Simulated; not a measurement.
Program: an electronic-structure code.

Input:

```yaml
crystal:
  lattice:
    - [5.482622, 0.0, 0.0]
    - [0.0, 2.741235, 6.688389]
    - [0.0, -2.741235, 6.688389]
  atoms:
    - { symbol: Sr, position: [0.02743754, 0.35484144, 0.3498886] }
    - { symbol: La, position: [0.50143473, 0.79549034, 0.895372] }
    - { symbol: La, position: [0.51369092, 0.10224384, 0.16143981] }
    - { symbol: La, position: [-0.0009357, 0.72067219, 0.5897028] }
    - { symbol: Cu, position: [0.49437786, 0.52051496, 0.49099677] }
    - { symbol: Cu, position: [-0.00757257, 0.01799002, -0.00489101] }
    - { symbol: O, position: [0.24025497, 0.22350897, 0.74275421] }
    - { symbol: O, position: [0.75025611, 0.77361513, 0.23003273] }
    - { symbol: O, position: [0.26526269, 0.7811943, 0.22278434] }
    - { symbol: O, position: [0.76406437, 0.33169637, 0.7714196] }
    - { symbol: O, position: [0.40188876, 0.66545505, 0.69991855] }
    - { symbol: O, position: [-0.05945847, 0.11780377, 0.24716053] }
    - { symbol: O, position: [-0.02164669, 0.77382119, 0.88437822] }
    - { symbol: O, position: [0.43832281, 0.39761224, 0.25746703] }
basis:
  ecutwfc: 420.0
kpoints:
  mp_grid: { grid: [2, 2, 2] }
hamiltonian:
  xc: pbe
scf:
  occupations: { method: fermi_dirac, width: 0.05 }
  lower_state_search: "off"
  max_iter: 68
md:
  timestep: 1.5
  n_steps: 25
  ensemble: nvt_langevin
  temperature: 1950.0
  initial_velocities: maxwell_boltzmann
  seed: 268079
  temperature_schedule: [{ n_steps: 500, end_temperature: 100.0 }]
```

Launched with:

```bash
$ dft run input.yaml --threads 1 --pin off --max-ram 3072MiB --backend cpu --events-out ev --progress --plain --runs-dir out
```

**Question.** What happens when this is run?

**Answer.** The program refused the input.

```
Error: invalid value for `md.temperature_schedule`: takes 500 steps (the sum of its n_steps), more than the run's md.n_steps: 25 — raise that, or shorten the schedule
```

The PBE dynamics run behind this (14 atoms in its input) lasted 0.09 s of wall time on one thread of Intel Xeon 6975P-C (Granite Rapids), with a peak memory of 0.16 GiB. The host was shared with other jobs. The program was a development build.
